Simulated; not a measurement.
**In2Sb: altered inputs and their outcomes**

This session on In2Sb sets out to alter the input in ways that users do by mistake, and trace each outcome to its cause.

Program: an electronic-structure code. Level of theory: DFT r2SCAN, scalar-relativistic, plane waves, PAW. These are calculated values, not measurements.

2 further runs of the same task are left out: 1 that didn't finish, 1 set aside as unsound or not needed. Runs told in other sessions of the task aren't counted.

## Step 1: The starting structure

Symmetry: P6_3/mmc, No. 194, hexagonal system. Conventional cell: a = 5.380 Å, b = 5.380 Å, c = 6.723 Å, α = 90.00°, β = 90.00°, γ = 120.00°. In (site symmetry -6m2) has 5 Sb at 3.11 to 3.36 Å and 6 In at 3.53 Å in its first shell of neighbours. In (site symmetry -3m) is surrounded by 8 In at 3.36 to 3.53 Å and 6 Sb at 3.53 Å. Sb (site symmetry -6m2) has 11 In at 3.11 to 3.53 Å in its first shell of neighbours.

As a file:

```cif
data_structure
_symmetry_space_group_name_H-M 'P 1'
_symmetry_Int_Tables_number 1
_cell_length_a 5.3799
_cell_length_b 5.3799
_cell_length_c 6.7226
_cell_angle_alpha 90.000
_cell_angle_beta 90.000
_cell_angle_gamma 120.000
_cell_volume 168.51
loop_
_atom_site_label
_atom_site_type_symbol
_atom_site_fract_x
_atom_site_fract_y
_atom_site_fract_z
_atom_site_occupancy
In1 In 0.66667 0.33333 0.25000 1
In2 In 0.33333 0.66667 0.75000 1
In3 In 0.00000 0.00000 0.50000 1
In4 In 0.00000 0.00000 0.00000 1
Sb1 Sb 0.66667 0.33333 0.75000 1
Sb2 Sb 0.33333 0.66667 0.25000 1
```

The structure comes from the Materials Project (structure only); it is used as listed.

## Step 2: The base run, which the others are set against

Input file input.yaml:

```yaml
crystal:
  lattice:
    - [5.3799042018, 0.0, 0.0]
    - [-2.6899521009, 4.6591337087, 0.0]
    - [0.0, 0.0, 6.722552]
  atoms:
    - { symbol: In, position: [0.66666667, 0.33333333, 0.25] }
    - { symbol: In, position: [0.33333333, 0.66666667, 0.75] }
    - { symbol: In, position: [0.0, 0.0, 0.5] }
    - { symbol: In, position: [0.0, 0.0, 0.0] }
    - { symbol: Sb, position: [0.66666667, 0.33333333, 0.75] }
    - { symbol: Sb, position: [0.33333333, 0.66666667, 0.25] }
basis:
  ecutwfc: 500
kpoints:
  mp_grid: { grid: [12, 12, 6] }
hamiltonian:
  xc: r2scan
scf:
  occupations: { method: gaussian, width: 0.1 }
output:
  forces: true
  stress: true
  eigenvalues: true
  populations: true
```

It was run beforehand and gave: -5907.5709 eV/atom at zero smearing, pressure -0.89 GPa, largest force 0.000 eV/Å, no gap on the mesh, in 7 SCF cycles and 38 s.

Besides its fault, a trial may differ from the base in small things (no populations, a cap on cycles, a coarser mesh, a wider smearing) that keep it short.

## Step 3: Trial 1: an altered input

Input file input.yaml:

```yaml
crystal:
  lattice:
    - [5.3799042018, 0.0, 0.0]
    - [-2.6899521009, 4.6591337087, 0.0]
    - [0.0, 0.0, 6.722552]
  atoms:
    - { symbol: In, position: [0.6666666667, 0.3333333333, 0.25] }
    - { symbol: In, position: [0.3333333333, 0.6666666667, 0.75] }
    - { symbol: In, position: [0.0, 0.0, 0.5] }
    - { symbol: In, position: [0.0, 0.0, 0.0] }
    - { symbol: Sb, position: [0.6666666667, 0.3333333333, 0.75] }
    - { symbol: Sb, position: [0.3333333333, 0.6666666667, 0.25] }
basis:
  ecutwfc: 500
kpoints:
  mp_grid: { grid: [1, 1, 1] }
hamiltonian:
  xc: r2scan
scf:
  occupations: { method: gaussian, width: 0.1 }
output:
  forces: true
  stress: true
  eigenvalues: true
```

The run is started by

```sh
$ dft run input.yaml --threads 1 --pin off --max-ram 2560MiB --backend cpu --events-out ev --progress --plain --runs-dir out
```

Output, cut to the lines that bear on the results:

```text
Warning: RAYON_NUM_THREADS=1 ignored (pool sized by the plan → 1); use --threads N
[...]
Pseudopotentials: kind: paw
Pseudopotential: In, paw, valence charge 13, recommended cutoff 500 eV (meta_gga), In.paw
Pseudopotential: Sb, paw, valence charge 15, recommended cutoff 500 eV (meta_gga), Sb.paw
Functional definition: r2SCAN
[...]
Crystal: 6 atoms, lattice volume = 168.505 Å³
Basis set: ecut = 500 eV, 4249 PW (Γ), exchange–correlation on 160×160×200 points (64 copies of the dense FFT grid, shifted against one another)
Bands: 50, of which v1, the nominal top of the filled ones, is band 41 counted from 1 (40 counted from 0)
Symmetry: 24 space group operations
Space group: P63/mmc (ITA 194), of the structure as read, at distance tolerance 5.5e-5 Å
k-points: 1
[...]
SCF iter   1: F=—  HF=-35437.292275 eV  |F-HF|=—  |Δ(HF+E_count)|=         —  Δρ=2.30e-2  dr2=2.84e0  dr2_τ=1.17e-2  ethr=1.77e-3  ⟨swp⟩=7.0  Hψ=193  notcnv=0
[...]
SCF iter   9: F=-35436.872952 eV  HF=-35436.872952 eV  |F-HF|=2.03e-8  |Δ(HF+E_count)|=   2.24e-7  Δρ=4.15e-6  dr2=5.11e-8  dr2_τ=4.17e-10  ethr=1.22e-10  ⟨swp⟩=9.0  Hψ=202  notcnv=0
[...]
SCF converged after 9 iterations
Free energy (F): -35436.872952 eV
[...]
E sigma→0 (E₀):  -35436.832131 eV
Entropy (-TS):   -0.081641 eV (-13.607 meV/atom)
Fermi energy:    9.655205 eV
[...]
--- Forces (eV/Å), atoms counted from 1 ---
  atom   1  In     0.00000000     0.00000000     0.00000000
  atom   2  In    -0.00000000    -0.00000000     0.00000000
  atom   3  In     0.00000000     0.00000000     0.00000000
  atom   4  In     0.00000000    -0.00000000     0.00000000
  atom   5  Sb     0.00000000     0.00000000     0.00000000
  atom   6  Sb     0.00000000    -0.00000000     0.00000000
[...]
--- Stress (GPa, compression-positive) ---
       26.887853       0.000000       0.000000
       -0.000000      26.887853       0.000000
        0.000000       0.000000     -20.123933
  P = ⅓ Tr σ = 11.2173 GPa (112.173 kbar)
--- Band table (eV) ---
[...]
```

It took 2.7 s on 1 thread of Intel Xeon 6975P-C (Granite Rapids), shared host; peak memory 0.72 GiB.

What went wrong: The run finishes without an error. The fault is one k-point for a metal. One point can't sample a Fermi surface. It gives an energy at zero smearing 1.43 eV per atom above the sound run's, a pressure of 11.2 GPa against -0.9 and a gap of 0.17 eV where the sound run has none. Remedy: a converged mesh.

## Step 4: Trial 2: the input is changed

Input file input.yaml:

```yaml
crystal:
  lattice:
    - [5.3799042018, 0.0, 0.0]
    - [-2.6899521009, 4.6591337087, 0.0]
    - [0.0, 0.0, 6.722552]
  atoms:
    - { symbol: In, position: [0.6666666667, 0.3333333333, 0.25] }
    - { symbol: In, position: [0.3333333333, 0.6666666667, 0.75] }
    - { symbol: In, position: [0.0, 0.0, 0.5] }
    - { symbol: In, position: [0.0, 0.0, 0.0] }
    - { symbol: Sb, position: [0.6666666667, 0.3333333333, 0.75] }
    - { symbol: Sb, position: [0.3333333333, 0.6666666667, 0.25] }
basis:
  ecutwfc: 500
kpoints:
  mp_grid: { grid: [12, 12, 6] }
hamiltonian:
  xc: r2scan
scf:
  occupations: { method: gaussian, width: 0.1 }
  smearing: 0.1
output:
  forces: true
  stress: true
  eigenvalues: true
```

The run is started by

```sh
$ dft run input.yaml --threads 1 --pin off --max-ram 2560MiB --backend cpu --events-out ev --progress --plain --runs-dir out
```

Output:

```text
Error: YAML parse error: error: line 21 column 3: unknown field `smearing`, expected one of max_iter, algorithm, n_extra_bands, self_checks, convergence, lower_state_search, omitted_lower_state_checks, lower_solution_reach, mixing, occupations, eigensolver, initial_density, exx
  --> <input>:21:3
   |
19 | scf:
20 |   occupations: { method: gaussian, width: 0.1 }
21 |   smearing: 0.1
   |   ^ unknown field `smearing`, expected one of max_iter, algorithm, n_extra_bands, self_checks, convergence, lower_state_search, omitted_lower_state_checks, lower_solution_reach, mixing, occupations, eigensolver, initial_density, exx
22 | output:
23 |   forces: true
   |
```

It took 0.02 s on 1 thread of Intel Xeon 6975P-C (Granite Rapids), shared host; peak memory 0.028 GiB.

Cause: The program refused the input before any cycle. The fault is a key that the program doesn't know. The parser takes only the keys that it knows. The cure is the key removed, its setting being given under the right name.

## Step 5: Trial 3: an altered input

Input file input.yaml:

```yaml
crystal:
  lattice:
    - [2.8469215658, 0.0, 0.0]
    - [-1.4234607829, 2.4655063986, 0.0]
    - [0.0, 0.0, 3.5574198997]
  atoms:
    - { symbol: In, position: [0.6666666667, 0.3333333333, 0.25] }
    - { symbol: In, position: [0.3333333333, 0.6666666667, 0.75] }
    - { symbol: In, position: [0.0, 0.0, 0.5] }
    - { symbol: In, position: [0.0, 0.0, 0.0] }
    - { symbol: Sb, position: [0.6666666667, 0.3333333333, 0.75] }
    - { symbol: Sb, position: [0.3333333333, 0.6666666667, 0.25] }
basis:
  ecutwfc: 500
kpoints:
  mp_grid: { grid: [12, 12, 6] }
hamiltonian:
  xc: r2scan
scf:
  occupations: { method: gaussian, width: 0.1 }
  max_iter: 72
output:
  forces: true
  stress: true
  eigenvalues: true
```

The run is started by

```sh
$ dft run input.yaml --threads 1 --pin off --max-ram 2560MiB --backend cpu --events-out ev --progress --plain --runs-dir out
```

Output, cut to the lines that bear on the results:

```text
Warning: RAYON_NUM_THREADS=1 ignored (pool sized by the plan → 1); use --threads N
[...]
Pseudopotentials: kind: paw
Pseudopotential: In, paw, valence charge 13, recommended cutoff 500 eV (meta_gga), In.paw
Pseudopotential: Sb, paw, valence charge 15, recommended cutoff 500 eV (meta_gga), Sb.paw
Functional definition: r2SCAN
[...]
Crystal: 6 atoms, lattice volume = 24.970 Å³
Basis set: ecut = 500 eV, 613 PW (Γ), exchange–correlation on 96×96×108 points (64 copies of the dense FFT grid, shifted against one another)
Bands: 50, of which v1, the nominal top of the filled ones, is band 41 counted from 1 (40 counted from 0)
Symmetry: 24 space group operations
Space group: P63/mmc (ITA 194), of the structure as read, at distance tolerance 2.9e-5 Å
k-points: 76 of 864
[...]
SCF iter   1: F=—  HF=-34927.403514 eV  |F-HF|=—  |Δ(HF+E_count)|=         —  Δρ=3.76e-1  dr2=1.95e1  dr2_τ=1.48e1  ethr=1.77e-3  ⟨swp⟩=36.1  Hψ=58178  notcnv=0  defer=116
[...]
SCF iter   8: F=-34897.881685 eV  HF=-34897.881685 eV  |F-HF|=2.80e-8  |Δ(HF+E_count)|=   4.56e-7  Δρ=2.00e-5  dr2=5.63e-8  dr2_τ=5.15e-9  ethr=1.22e-10  ⟨swp⟩=73.0  Hψ=115784  notcnv=0
[...]
SCF converged after 8 iterations
Free energy (F): -34897.881685 eV
[...]
E sigma→0 (E₀):  -34897.875624 eV
Entropy (-TS):   -0.012121 eV (-2.020 meV/atom)
Fermi energy:    85.309056 eV
[...]
--- Forces (eV/Å), atoms counted from 1 ---
  atom   1  In     0.00000000     0.00000000     0.00000000
  atom   2  In     0.00000000    -0.00000000     0.00000000
  atom   3  In    -0.00000000    -0.00000000     0.00000000
  atom   4  In    -0.00000000     0.00000000     0.00000000
  atom   5  Sb     0.00000000     0.00000000     0.00000000
  atom   6  Sb    -0.00000000    -0.00000000     0.00000000
[...]
--- Stress (GPa, compression-positive) ---
     6666.144479       0.000000       0.000000
        0.000000    6666.144479       0.000000
        0.000000       0.000000    6042.580425
  P = ⅓ Tr σ = 6458.2898 GPa (64582.898 kbar)
--- Band table (eV; the first three rows and the last of 76) ---
[...]
```

It took 19 s on 1 thread of Intel Xeon 6975P-C (Granite Rapids), shared host; peak memory 0.52 GiB.

**Diagnosis.** The run ends without an error, yet its numbers are not those of the crystal and state that were meant. The fault is lattice vectors converted from bohr twice. Every length is 0.529 of its true value, so the cell is crushed to 15 % of its volume. It gives an energy at zero smearing 91.26 eV per atom above the sound run's and a pressure of 6458.3 GPa against -0.9. The cure is the vectors in angstrom.

## Step 6: Trial 4: an altered input

Input file input.yaml:

```yaml
crystal:
  lattice:
    - [5.3799042018, 0.0, 0.0]
    - [-2.6899521009, 4.6591337087, 0.0]
    - [0.0, 0.0, 6.722552]
  atoms:
    - { symbol: In, position: [0.6666666667, 0.3333333333, 0.25] }
    - { symbol: In, position: [0.3333333333, 0.6666666667, 0.75] }
    - { symbol: In, position: [0.0, 0.0, 0.5] }
    - { symbol: In, position: [0.0, 0.0, 0.0] }
    - { symbol: Sb, position: [0.6666666667, 0.3333333333, 0.75] }
    - { symbol: Sb, position: [0.3333333333, 0.6666666667, 0.25] }
basis:
  ecutwfc: 500
kpoints:
  mp_grid: { grid: [12, 12, 6] }
hamiltonian:
  xc: r2scan
scf:
  occupations: { method: gaussian, width: 0.1 }
  max_iter: 1
output:
  forces: true
  stress: true
  eigenvalues: true
```

The run is started by

```sh
$ dft run input.yaml --threads 1 --pin off --max-ram 2560MiB --backend cpu --events-out ev --progress --plain --runs-dir out
```

Output:

```text
Warning: RAYON_NUM_THREADS=1 ignored (pool sized by the plan → 1); use --threads N
Engine: dft, x86_64-unknown-linux-gnu
Pseudopotentials: kind: paw
Pseudopotential: In, paw, valence charge 13, recommended cutoff 500 eV (meta_gga), In.paw
Pseudopotential: Sb, paw, valence charge 15, recommended cutoff 500 eV (meta_gga), Sb.paw
Functional definition: r2SCAN
  parameter k0 = 0.174
  parameter k1 = 0.065
  parameter a1 = 4.9479
  exchange = r2scan_x(k0 = k0, k1 = k1, a1 = a1)
  correlation = r2scan_c
Crystal: 6 atoms, lattice volume = 168.505 Å³
Basis set: ecut = 500 eV, 4249 PW (Γ), exchange–correlation on 160×160×200 points (64 copies of the dense FFT grid, shifted against one another)
Bands: 50, of which v1, the nominal top of the filled ones, is band 41 counted from 1 (40 counted from 0)
Symmetry: 24 space group operations
Space group: P63/mmc (ITA 194), of the structure as read, at distance tolerance 5.5e-5 Å
k-points: 76 of 864
Non-local potential: In, projectors of the file, l = 0: 2, l = 1: 2, l = 2: 2, l = 3: 2
Non-local potential: Sb, projectors of the file, l = 0: 2, l = 1: 2, l = 2: 2, l = 3: 2
PAW form: soft (Blöchl's): semilocal exchange-correlation on the pseudo side does not see the compensation charge
PAW frozen core: In, regenerated for the run's functional (the file was generated under x = pbe(κ = 0.804, μ = 0.2195149727645171), c = pbe(β = 0.06672455060314922))
PAW frozen core: Sb, regenerated for the run's functional (the file was generated under x = pbe(κ = 0.804, μ = 0.2195149727645171), c = pbe(β = 0.06672455060314922))
PAW one-centre angular grid: In, 590 points (default); XC on 289 of its mesh's 2783 points in the sphere
PAW one-centre angular grid: Sb, 590 points (default); XC on 160 Gauss nodes
Initial density: superposition of atomic densities (neutral atoms: chi_scale 0, normalization atom), corrected by the library's trained network
Initial wavefunctions: pseudopotential atomic-orbital guess
Functional: x = r2scan, c = r2scan; τ floored in thin density (d = 2e-4 eV/Å³)
SCF iter   1: F=—  HF=-35445.399643 eV  |F-HF|=—  |Δ(HF+E_count)|=         —  Δρ=6.98e-3  dr2=5.27e-2  dr2_τ=3.65e-3  ethr=1.77e-3  ⟨swp⟩=5.5  Hψ=38084  notcnv=0
preconditioner: auto → Kerker (q_TF=auto, 2.420 Å⁻¹)  [metal: Δε(μ)=0.010 eV  Ē_g=14.331 eV  σ=0.100 eV  W_gap=0.06  n_scr=40 (ndim 8)  ℏωp=22.5 eV  f_vac=0.000  D(μ)=3.63/eV (n_scr^D=22)]
Error: did not converge after 1 iterations: dr2 = 5.27e-2 (threshold 1.00e-7), under the density mixer `msr1`, which `scf.mixing.algorithm: auto` chose by the deck's other keys (type `scf.mixing.algorithm: msr1` to keep it); raise `scf.max_iter`, which need not help a stalled SCF, or adjust the mixing (`scf.mixing`) or, under a smearing, its width (`scf.occupations.width`, in either direction: another width is another result); this SCF holds its density and magnetisation to the symmetry operations that it keeps, and cannot end on a state that breaks one of them: if the state sought breaks one, re-run with `crystal.symmetry.detect: false`, without `crystal.symmetry.time_reversal: true`, on a non-collinear deck whose state breaks time reversal, with `crystal.symmetry.time_reversal: false` beside it (there exact exchange or a DFT+U term alone can polarise the run; a magnetic state wants starting moments), where the deck allows it (that run may end on another state, and need not converge either); this run sums exchange and correlation on more points than the dense box has (`basis.xc_grid`), where a deck that converges on the dense box may not converge: try another level (where the key is left out runs that use forces, runs that use the stress, dielectric runs by a finite field, finite-displacement phonons, runs of phonons.displacement_patterns under a GGA or a meta-GGA, phonons by method: dfpt, dielectric runs by the response, runs on support functions, runs on PAW files under a meta-GGA or a hybrid on one, runs at kind: all_electron or under a hybrid on a GGA, runs under a text's formulas of a gradient, and runs on PAW files that evaluate rPW86 or Becke's exchange or LYP's correlation can take a finer level, which can go by the root key accuracy; a number is taken as typed), or, where it is served, `1`, the dense box, on which forces and the stress change with where the atoms sit on the grid; a lower level also moves a field's Born charges, by the response (dielectric, § Limitations, in the input reference) or by a finite field; under a meta-GGA, try another mixer (`scf.mixing.algorithm: anderson` or `broyden`); mind that the stability of the state on which such a run converges can go unchecked at the default of `scf.lower_state_search`; see `basis.xc_grid`, Limitations — the other mixer that `auto` picks from is left to try (`scf.mixing.algorithm: broyden`); it can need more iterations, either can converge an SCF that the other leaves open, and the two can end on different states; the input reference at `scf.mixing.algorithm` says more, and from which start to try it
```

It took 13 s on 1 thread of Intel Xeon 6975P-C (Granite Rapids), shared host; peak memory 1 GiB.

Cause: The run did not converge. The fault is too few SCF iterations allowed. The limit came before the density residual met its threshold. Remedy: a higher limit, or the default one.

## Step 7: Trial 5

Input file input.yaml:

```yaml
crystal:
  lattice:
    - [5.3799042018, 0.0, 0.0]
    - [-2.6899521009, 4.6591337087, 0.0]
    - [0.0, 0.0, 6.722552]
  atoms:
    - { symbol: In, position: [0.3333333333, 0.6666666667, 0.25] }
    - { symbol: In, position: [0.3333333333, 0.6666666667, 0.75] }
    - { symbol: In, position: [0.0, 0.0, 0.5] }
    - { symbol: In, position: [0.0, 0.0, 0.0] }
    - { symbol: Sb, position: [0.6666666667, 0.3333333333, 0.75] }
    - { symbol: Sb, position: [0.6666666667, 0.3333333333, 0.25] }
basis:
  ecutwfc: 500
kpoints:
  mp_grid: { grid: [12, 12, 6] }
hamiltonian:
  xc: r2scan
scf:
  occupations: { method: gaussian, width: 0.1 }
  max_iter: 88
output:
  forces: true
  stress: true
  eigenvalues: true
```

The run is started by

```sh
$ dft run input.yaml --threads 1 --pin off --max-ram 2560MiB --backend cpu --events-out ev --progress --plain --runs-dir out
```

Output, cut to the lines that bear on the results:

```text
Warning: RAYON_NUM_THREADS=1 ignored (pool sized by the plan → 1); use --threads N
[...]
Pseudopotentials: kind: paw
Pseudopotential: In, paw, valence charge 13, recommended cutoff 500 eV (meta_gga), In.paw
Pseudopotential: Sb, paw, valence charge 15, recommended cutoff 500 eV (meta_gga), Sb.paw
Functional definition: r2SCAN
[...]
Crystal: 6 atoms, lattice volume = 168.505 Å³
Basis set: ecut = 500 eV, 4249 PW (Γ), exchange–correlation on 160×160×200 points (64 copies of the dense FFT grid, shifted against one another)
Bands: 50, of which v1, the nominal top of the filled ones, is band 41 counted from 1 (40 counted from 0)
Symmetry: 24 space group operations
Space group: P-6m2 (ITA 187), of the structure as read, at distance tolerance 5.5e-5 Å
k-points: 76 of 864 (time reversal used)
[...]
SCF iter   1: F=—  HF=-35445.092590 eV  |F-HF|=—  |Δ(HF+E_count)|=         —  Δρ=7.00e-3  dr2=4.91e-2  dr2_τ=4.12e-3  ethr=1.77e-3  ⟨swp⟩=7.5  Hψ=16136  notcnv=0  defer=9
[...]
SCF iter   7: F=-35445.126925 eV  HF=-35445.126925 eV  |F-HF|=8.04e-8  |Δ(HF+E_count)|=   6.52e-7  Δρ=6.76e-6  dr2=9.18e-8  dr2_τ=6.49e-10  ethr=1.22e-10  ⟨swp⟩=9.0  Hψ=18902  notcnv=0
[...]
SCF converged after 7 iterations
Free energy (F): -35445.126925 eV
[...]
E sigma→0 (E₀):  -35445.119770 eV
Entropy (-TS):   -0.014310 eV (-2.385 meV/atom)
Fermi energy:    9.796691 eV
[...]
--- Forces (eV/Å), atoms counted from 1 ---
  atom   1  In    -0.00000000    -0.00000000     0.00000000
  atom   2  In     0.00000000    -0.00000000     0.00000000
  atom   3  In     0.00000000    -0.00000000    -0.00000000
  atom   4  In     0.00000000    -0.00000000    -0.00000000
  atom   5  Sb     0.00000000     0.00000000     0.00000000
  atom   6  Sb     0.00000000     0.00000000     0.00000000
[...]
--- Stress (GPa, compression-positive) ---
        0.501135      -0.000000       0.000000
       -0.000000       0.501135       0.000000
        0.000000       0.000000      -3.904514
  P = ⅓ Tr σ = -0.9674 GPa (-9.674 kbar)
--- Band table (eV; the first three rows and the last of 76) ---
[...]
```

Wall time 47 s (1 thread of Intel Xeon 6975P-C (Granite Rapids), shared host); peak memory 1.1 GiB.

**Diagnosis.** The run ends without an error, yet its numbers are not those of the crystal and state that were meant. The fault is two atoms' positions swapped. Two unlike atoms sit on each other's sites. It gives an energy at zero smearing 50.9 meV per atom above the sound run's and a pressure of -1.0 GPa against -0.9. Remedy: the atoms on their own sites.

## Step 8: Summary of results

| quantity | value |
| --- | --- |
| trial 1 | one k-point for a metal: converged, wrong result |
| trial 2 | a key that the program doesn't know: refused |
| trial 3 | lattice vectors converted from bohr twice: converged, wrong result |
| trial 4 | too few SCF iterations allowed: not converged |
| trial 5 | two atoms' positions swapped: converged, wrong result |

What this shows: Of the 5 altered inputs in this session: 1 refused, 1 not converged or ended by an error and 3 finished with a wrong result. Those that finish are the dangerous kind: their numbers look like results, and only the log's warnings or a comparison with a sound run give them away. Spin-orbit coupling is left out, which matters for the bands of Sb.
